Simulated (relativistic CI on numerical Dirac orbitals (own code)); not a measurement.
# Ions with 29 electrons, Lr⁷⁴⁺ to Hs⁷⁹⁺: levels along an isoelectronic sequence

Aim: follow the lowest levels of 29-electron ions as the nuclear charge grows, with one list of configurations.

Method: Dirac-Coulomb-Breit CI, KLI orbitals optimised for each configuration, model QED (radiative potential, 1s self-energy scaled to tabulated hydrogen-like ionisation energies). Code: relativistic CI on numerical Dirac orbitals (own code) version 2.

**1. What is computed**

```
electrons      : 29
ions           : Lr⁷⁴⁺, Rf⁷⁵⁺, Db⁷⁶⁺, Sg⁷⁷⁺, Bh⁷⁸⁺, Hs⁷⁹⁺
configurations : [Ar] 3d10 4s; [Ar] 3d10 4p; [Ar] 3d10 4d; [Ar] 3d10 4f; [Ar] 3d10 5s; [Ar] 3d10 5p; [Ar] 3d10 5d
```

**2. Lr⁷⁴⁺ (Z = 103)**

Settings of the run:

```ini
atom Lr  Z=103  charge=74  electrons=29
nucleus A=266  rms_radius_fm=5.9465
hamiltonian dirac-coulomb  breit=on  qed=on  c_scale=1
orbitals kli  potential=per-configuration
slater_scale 1
correlation none
mixing on
configurations
  [Ar] 3d10 4s
  [Ar] 3d10 4p
  [Ar] 3d10 4d
  [Ar] 3d10 4f
  [Ar] 3d10 5s
  [Ar] 3d10 5p
  [Ar] 3d10 5d
end
```

From the run's result record (rounded, not every field):

```text
{
  "status": "converged",
  "levels [i, E_cm, J2, conf, term, w_term, jj, w_jj, g, tau_s]": [
    [0, 0, 1, "4s", "2S", 1, "4s", 1, 1.984, "-"],
    [1, 1458431.6, 1, "4p", "2P*", 0.9999, "4p1/2", 0.9999, 0.6477, 8.621e-12],
    [2, 6318785.4, 3, "4p", "2P*", 1, "4p3/2", 1, 1.321, 9.853e-14],
    [3, 8349283.8, 3, "4d", "2D", 1, "4d3/2", 1, 0.787, 8.026e-14],
    [4, 9288671.4, 5, "4d", "2D", 1, "4d5/2", 1, 1.189, 7.413e-13],
    [5, 11377270, 5, "4f", "2F*", 1, "4f5/2", 1, 0.8458, 1.003e-12],
    [6, 11671963, 7, "4f", "2F*", 1, "4f7/2", 1, 1.132, 1.956e-12],
    [7, 20505078, 1, "5s", "2S", 1, "5s", 1, 1.991, 1.382e-14],
    [8, 21220025, 1, "5p", "2P*", 0.9999, "5p1/2", 0.9999, 0.6552, 1.502e-14],
    [9, 23541273, 3, "5p", "2P*", 1, "5p3/2", 1, 1.326, 3.997e-14],
    [10, 24526094, 3, "5d", "2D", 1, "5d3/2", 1, 0.7919, 3.09e-14],
    [11, 24989935, 5, "5d", "2D", 1, "5d5/2", 1, 1.193, 2.168e-14]
  ],
  "lines, the strongest and those to the lowest levels [upper, lower, type, S_au, A_per_s, branching]": [
    [2, 0, "E1", 0.07941, 1.015e+13, 0.9999],
    [3, 1, "E1", 0.07474, 1.239e+13, 0.9942],
    [7, 1, "E1", 0.002367, 1.657e+13, 0.229],
    [7, 2, "E1", 0.01926, 5.572e+13, 0.7701],
    [8, 0, "E1", 0.003786, 3.665e+13, 0.5504],
    [8, 3, "E1", 0.01378, 2.976e+13, 0.447],
    [9, 4, "E1", 0.0104, 1.525e+13, 0.6095],
    [10, 1, "E1", 0.0024, 1.492e+13, 0.4611],
    [10, 2, "E1", 0.002802, 8.565e+12, 0.2647],
    [11, 2, "E1", 0.01887, 4.147e+13, 0.8991]
  ],
  "n_levels_all": 12,
  "total_energy [Ha]": -32247.214029,
  "configurations [conf, odd, states, E_av_cm, breit_Ha, qed_Ha, corr_Ha]": [
    ["4s", 0, 2, 632.429, 52.59, 40.76, "-"],
    ["4p", 1, 6, 4.69924e+06, 52.61, 40.58, "-"],
    ["4d", 0, 10, 8.91317e+06, 52.45, 40.54, "-"],
    ["4f", 1, 14, 1.15457e+07, 52.36, 40.53, "-"],
    ["5s", 0, 2, 2.05044e+07, 52.42, 40.64, "-"],
    ["5p", 1, 6, 2.2767e+07, 52.44, 40.56, "-"],
    ["5d", 0, 10, 2.48041e+07, 52.37, 40.54, "-"]
  ]
}
```

It took 0.15 s on 1 thread, shared host.

**3. Rf⁷⁵⁺ (Z = 104)**

The settings differ from step 2 so:

```diff
@@ -1,3 +1,3 @@
-atom Lr  Z=103  charge=74  electrons=29
-nucleus A=266  rms_radius_fm=5.9465
+atom Rf  Z=104  charge=75  electrons=29
+nucleus A=267  rms_radius_fm=5.9532
 hamiltonian dirac-coulomb  breit=on  qed=on  c_scale=1
```

Result record:

```text
{
  "status": "converged",
  "levels [i, E_cm, J2, conf, term, w_term, jj, w_jj, g, tau_s]": [
    [0, 0, 1, "4s", "2S", 1, "4s", 1, 1.984, "-"],
    [1, 1484114.4, 1, "4p", "2P*", 0.9999, "4p1/2", 0.9999, 0.6472, 8.441e-12],
    [2, 6618314.5, 3, "4p", "2P*", 1, "4p3/2", 1, 1.321, 8.843e-14],
    [3, 8678759.5, 3, "4d", "2D", 1, "4d3/2", 1, 0.7867, 7.268e-14],
    [4, 9664205.9, 5, "4d", "2D", 1, "4d5/2", 1, 1.188, 7.045e-13],
    [5, 11779607, 5, "4f", "2F*", 1, "4f5/2", 1, 0.8455, 9.597e-13],
    [6, 12089868, 7, "4f", "2F*", 1, "4f7/2", 1, 1.132, 1.905e-12],
    [7, 21102553, 1, "5s", "2S", 1, "5s", 1, 1.991, 1.303e-14],
    [8, 21829962, 1, "5p", "2P*", 0.9999, "5p1/2", 0.9999, 0.6549, 1.413e-14],
    [9, 24282199, 3, "5p", "2P*", 1, "5p3/2", 1, 1.326, 3.829e-14],
    [10, 25281883, 3, "5d", "2D", 1, "5d3/2", 1, 0.7917, 2.967e-14],
    [11, 25768687, 5, "5d", "2D", 1, "5d5/2", 1, 1.193, 2.06e-14]
  ],
  "n_levels_all": 12,
  "total_energy [Ha]": -33030.262922,
  "configurations [conf, odd, states, E_av_cm, breit_Ha, qed_Ha, corr_Ha]": [
    ["4s", 0, 2, 659.894, 54.52, 42.33, "-"],
    ["4p", 1, 6, 4.90751e+06, 54.54, 42.15, "-"],
    ["4d", 0, 10, 9.27029e+06, 54.37, 42.1, "-"],
    ["4f", 1, 14, 1.19569e+07, 54.28, 42.09, "-"],
    ["5s", 0, 2, 2.11019e+07, 54.35, 42.21, "-"],
    ["5p", 1, 6, 2.34642e+07, 54.36, 42.12, "-"],
    ["5d", 0, 10, 2.55737e+07, 54.29, 42.1, "-"]
  ]
}
```

It took 0.15 s on 1 thread, shared host.

**4. Db⁷⁶⁺ (Z = 105)**

The settings differ from step 3 so:

```diff
@@ -1,3 +1,3 @@
-atom Rf  Z=104  charge=75  electrons=29
-nucleus A=267  rms_radius_fm=5.9532
+atom Db  Z=105  charge=76  electrons=29
+nucleus A=268  rms_radius_fm=5.9599
 hamiltonian dirac-coulomb  breit=on  qed=on  c_scale=1
```

Result record:

```text
{
  "status": "converged",
  "levels [i, E_cm, J2, conf, term, w_term, jj, w_jj, g, tau_s]": [
    [0, 0, 1, "4s", "2S", 1, "4s", 1, 1.983, "-"],
    [1, 1509664.5, 1, "4p", "2P*", 0.9999, "4p1/2", 0.9999, 0.6467, 8.273e-12],
    [2, 6931898.4, 3, "4p", "2P*", 1, "4p3/2", 1, 1.321, 7.938e-14],
    [3, 9022423, 3, "4d", "2D", 1, "4d3/2", 1, 0.7864, 6.579e-14],
    [4, 10055659, 5, "4d", "2D", 1, "4d5/2", 1, 1.188, 6.693e-13],
    [5, 12197815, 5, "4f", "2F*", 1, "4f5/2", 1, 0.8453, 9.177e-13],
    [6, 12524245, 7, "4f", "2F*", 1, "4f7/2", 1, 1.132, 1.856e-12],
    [7, 21713545, 1, "5s", "2S", 1, "5s", 1, 1.991, 1.229e-14],
    [8, 22453333, 1, "5p", "2P*", 0.9999, "5p1/2", 0.9999, 0.6546, 1.329e-14],
    [9, 25043280, 3, "5p", "2P*", 1, "5p3/2", 1, 1.326, 3.668e-14],
    [10, 26057893, 3, "5d", "2D", 1, "5d3/2", 1, 0.7915, 2.85e-14],
    [11, 26568529, 5, "5d", "2D", 1, "5d5/2", 1, 1.193, 1.959e-14]
  ],
  "n_levels_all": 12,
  "total_energy [Ha]": -33828.210814,
  "configurations [conf, odd, states, E_av_cm, breit_Ha, qed_Ha, corr_Ha]": [
    ["4s", 0, 2, 688.378, 56.51, 43.94, "-"],
    ["4p", 1, 6, 5.12511e+06, 56.53, 43.75, "-"],
    ["4d", 0, 10, 9.64263e+06, 56.36, 43.7, "-"],
    ["4f", 1, 14, 1.23843e+07, 56.26, 43.69, "-"],
    ["5s", 0, 2, 2.17129e+07, 56.33, 43.81, "-"],
    ["5p", 1, 6, 2.41793e+07, 56.35, 43.72, "-"],
    ["5d", 0, 10, 2.6364e+07, 56.27, 43.7, "-"]
  ]
}
```

It took 0.15 s on 1 thread, shared host.

**5. Sg⁷⁷⁺ (Z = 106)**

The settings differ from step 4 so:

```diff
@@ -1,3 +1,3 @@
-atom Db  Z=105  charge=76  electrons=29
-nucleus A=268  rms_radius_fm=5.9599
+atom Sg  Z=106  charge=77  electrons=29
+nucleus A=269  rms_radius_fm=5.9666
 hamiltonian dirac-coulomb  breit=on  qed=on  c_scale=1
```

Result record:

```text
{
  "status": "converged",
  "levels [i, E_cm, J2, conf, term, w_term, jj, w_jj, g, tau_s]": [
    [0, 0, 1, "4s", "2S", 1, "4s", 1, 1.983, "-"],
    [1, 1535000, 1, "4p", "2P*", 0.9999, "4p1/2", 0.9999, 0.6462, 8.119e-12],
    [2, 7260226, 3, "4p", "2P*", 1, "4p3/2", 1, 1.32, 7.126e-14],
    [3, 9380962.8, 3, "4d", "2D", 1, "4d3/2", 1, 0.7861, 5.952e-14],
    [4, 10463766, 5, "4d", "2D", 1, "4d5/2", 1, 1.188, 6.358e-13],
    [5, 12632628, 5, "4f", "2F*", 1, "4f5/2", 1, 0.845, 8.773e-13],
    [6, 12975843, 7, "4f", "2F*", 1, "4f7/2", 1, 1.132, 1.807e-12],
    [7, 22338456, 1, "5s", "2S", 1, "5s", 1, 1.99, 1.16e-14],
    [8, 23090499, 1, "5p", "2P*", 0.9999, "5p1/2", 0.9999, 0.6543, 1.251e-14],
    [9, 25825234, 3, "5p", "2P*", 1, "5p3/2", 1, 1.326, 3.514e-14],
    [10, 26854840, 3, "5d", "2D", 1, "5d3/2", 1, 0.7913, 2.74e-14],
    [11, 27390204, 5, "5d", "2D", 1, "5d5/2", 1, 1.193, 1.864e-14]
  ],
  "n_levels_all": 12,
  "total_energy [Ha]": -34641.474109,
  "configurations [conf, odd, states, E_av_cm, breit_Ha, qed_Ha, corr_Ha]": [
    ["4s", 0, 2, 717.892, 58.57, 45.59, "-"],
    ["4p", 1, 6, 5.35247e+06, 58.59, 45.39, "-"],
    ["4d", 0, 10, 1.00309e+07, 58.41, 45.34, "-"],
    ["4f", 1, 14, 1.28288e+07, 58.31, 45.33, "-"],
    ["5s", 0, 2, 2.23377e+07, 58.38, 45.45, "-"],
    ["5p", 1, 6, 2.4913e+07, 58.4, 45.36, "-"],
    ["5d", 0, 10, 2.71758e+07, 58.32, 45.34, "-"]
  ]
}
```

Wall time 0.16 s (1 thread, shared host).

**6. Bh⁷⁸⁺ (Z = 107)**

The settings differ from step 5 so:

```diff
@@ -1,3 +1,3 @@
-atom Sg  Z=106  charge=77  electrons=29
-nucleus A=269  rms_radius_fm=5.9666
+atom Bh  Z=107  charge=78  electrons=29
+nucleus A=270  rms_radius_fm=5.9733
 hamiltonian dirac-coulomb  breit=on  qed=on  c_scale=1
```

Result record:

```text
{
  "status": "converged",
  "levels [i, E_cm, J2, conf, term, w_term, jj, w_jj, g, tau_s]": [
    [0, 0, 1, "4s", "2S", 1, "4s", 1, 1.982, "-"],
    [1, 1560024.9, 1, "4p", "2P*", 0.9999, "4p1/2", 0.9999, 0.6456, 7.979e-12],
    [2, 7604023.9, 3, "4p", "2P*", 1, "4p3/2", 1, 1.32, 6.398e-14],
    [3, 9755105.2, 3, "4d", "2D", 1, "4d3/2", 1, 0.7857, 5.383e-14],
    [4, 10889302, 5, "4d", "2D", 1, "4d5/2", 1, 1.188, 6.037e-13],
    [5, 13084815, 5, "4f", "2F*", 1, "4f5/2", 1, 0.8447, 8.383e-13],
    [6, 13445448, 7, "4f", "2F*", 1, "4f7/2", 1, 1.131, 1.76e-12],
    [7, 22977706, 1, "5s", "2S", 1, "5s", 1, 1.99, 1.096e-14],
    [8, 23741836, 1, "5p", "2P*", 0.9999, "5p1/2", 0.9999, 0.654, 1.179e-14],
    [9, 26628815, 3, "5p", "2P*", 1, "5p3/2", 1, 1.325, 3.366e-14],
    [10, 27673480, 3, "5d", "2D", 1, "5d3/2", 1, 0.7911, 2.637e-14],
    [11, 28234492, 5, "5d", "2D", 1, "5d5/2", 1, 1.192, 1.775e-14]
  ],
  "n_levels_all": 12,
  "total_energy [Ha]": -35470.493385,
  "configurations [conf, odd, states, E_av_cm, breit_Ha, qed_Ha, corr_Ha]": [
    ["4s", 0, 2, 748.444, 60.7, 47.28, "-"],
    ["4p", 1, 6, 5.59004e+06, 60.72, 47.07, "-"],
    ["4d", 0, 10, 1.04359e+07, 60.53, 47.02, "-"],
    ["4f", 1, 14, 1.32909e+07, 60.42, 47.01, "-"],
    ["5s", 0, 2, 2.2977e+07, 60.5, 47.14, "-"],
    ["5p", 1, 6, 2.56658e+07, 60.52, 47.04, "-"],
    ["5d", 0, 10, 2.80098e+07, 60.43, 47.02, "-"]
  ]
}
```

Wall time 0.19 s (1 thread, shared host).

**7. Hs⁷⁹⁺ (Z = 108)**

The settings differ from step 6 so:

```diff
@@ -1,3 +1,3 @@
-atom Bh  Z=107  charge=78  electrons=29
-nucleus A=270  rms_radius_fm=5.9733
+atom Hs  Z=108  charge=79  electrons=29
+nucleus A=269  rms_radius_fm=5.9666
 hamiltonian dirac-coulomb  breit=on  qed=on  c_scale=1
```

Result record:

```text
{
  "status": "converged",
  "levels [i, E_cm, J2, conf, term, w_term, jj, w_jj, g, tau_s]": [
    [0, 0, 1, "4s", "2S", 1, "4s", 1, 1.981, "-"],
    [1, 1584956.2, 1, "4p", "2P*", 0.9999, "4p1/2", 0.9999, 0.6451, 7.848e-12],
    [2, 7964467.8, 3, "4p", "2P*", 1, "4p3/2", 1, 1.32, 5.743e-14],
    [3, 10146024, 3, "4d", "2D", 1, "4d3/2", 1, 0.7854, 4.866e-14],
    [4, 11333489, 5, "4d", "2D", 1, "4d5/2", 1, 1.187, 5.731e-13],
    [5, 13555594, 5, "4f", "2F*", 1, "4f5/2", 1, 0.8444, 8.008e-13],
    [6, 13934291, 7, "4f", "2F*", 1, "4f7/2", 1, 1.131, 1.714e-12],
    [7, 23631952, 1, "5s", "2S", 1, "5s", 1, 1.99, 1.036e-14],
    [8, 24408102, 1, "5p", "2P*", 0.9999, "5p1/2", 0.9999, 0.6536, 1.111e-14],
    [9, 27455224, 3, "5p", "2P*", 1, "5p3/2", 1, 1.325, 3.223e-14],
    [10, 28515013, 3, "5d", "2D", 1, "5d3/2", 1, 0.7909, 2.538e-14],
    [11, 29102616, 5, "5d", "2D", 1, "5d5/2", 1, 1.192, 1.692e-14]
  ],
  "n_levels_all": 12,
  "total_energy [Ha]": -36316.003809,
  "configurations [conf, odd, states, E_av_cm, breit_Ha, qed_Ha, corr_Ha]": [
    ["4s", 0, 2, 780.116, 62.9, 49, "-"],
    ["4p", 1, 6, 5.83868e+06, 62.91, 48.79, "-"],
    ["4d", 0, 10, 1.08588e+07, 62.72, 48.73, "-"],
    ["4f", 1, 14, 1.3772e+07, 62.61, 48.73, "-"],
    ["5s", 0, 2, 2.36312e+07, 62.69, 48.86, "-"],
    ["5p", 1, 6, 2.64388e+07, 62.71, 48.76, "-"],
    ["5d", 0, 10, 2.88673e+07, 62.62, 48.73, "-"]
  ]
}
```

It took 0.16 s on 1 thread, shared host.

**8. Along the sequence**

```csv
ion,lowest level,LS (%),jj (%),excitation 1 (eV),excitation 2 (eV),excitation 3 (eV)
Lr⁷⁴⁺,4s 2S1/2,100,100,180.82,783.43,1035.18
Rf⁷⁵⁺,4s 2S1/2,100,100,184.01,820.57,1076.03
Db⁷⁶⁺,4s 2S1/2,100,100,187.17,859.45,1118.64
Sg⁷⁷⁺,4s 2S1/2,100,100,190.32,900.15,1163.09
Bh⁷⁸⁺,4s 2S1/2,100,100,193.42,942.78,1209.48
Hs⁷⁹⁺,4s 2S1/2,100,100,196.51,987.47,1257.95
```

Levels followed by label (eV):

```csv
Z,4s 2S1/2,4p 2P°1/2,4p 2P°3/2,4d 2D3/2,4d 2D5/2,4f 2F°5/2
103,0.00,180.82,783.43,1035.18,1151.65,1410.60
104,0.00,184.01,820.57,1076.03,1198.21,1460.49
105,0.00,187.17,859.45,1118.64,1246.74,1512.34
106,0.00,190.32,900.15,1163.09,1297.34,1566.25
107,0.00,193.42,942.78,1209.48,1350.10,1622.31
108,0.00,196.51,987.47,1257.95,1405.17,1680.68
```

**9. What came out**

| quantity | value |
| --- | --- |
| lowest level, first ion | 4s 2S1/2 |
| lowest level, last ion | 4s 2S1/2 |
| changes of the lowest level | none |
| interval 2P°1/2 to 2P°3/2 | 4.860e+06 to 6.380e+06 cm⁻¹ |
| mean jj purity of the low levels | 100 % |

**Reading.** The lowest level stays 4s 2S1/2 throughout. The fine-structure interval of 4p 2P° grows as about Z to the power 5.7 over this range, steeper than the fourth power of a bare nucleus: screening and higher orders in (Zα)² of the Dirac splitting both add to it. Only the listed configurations are in the model.
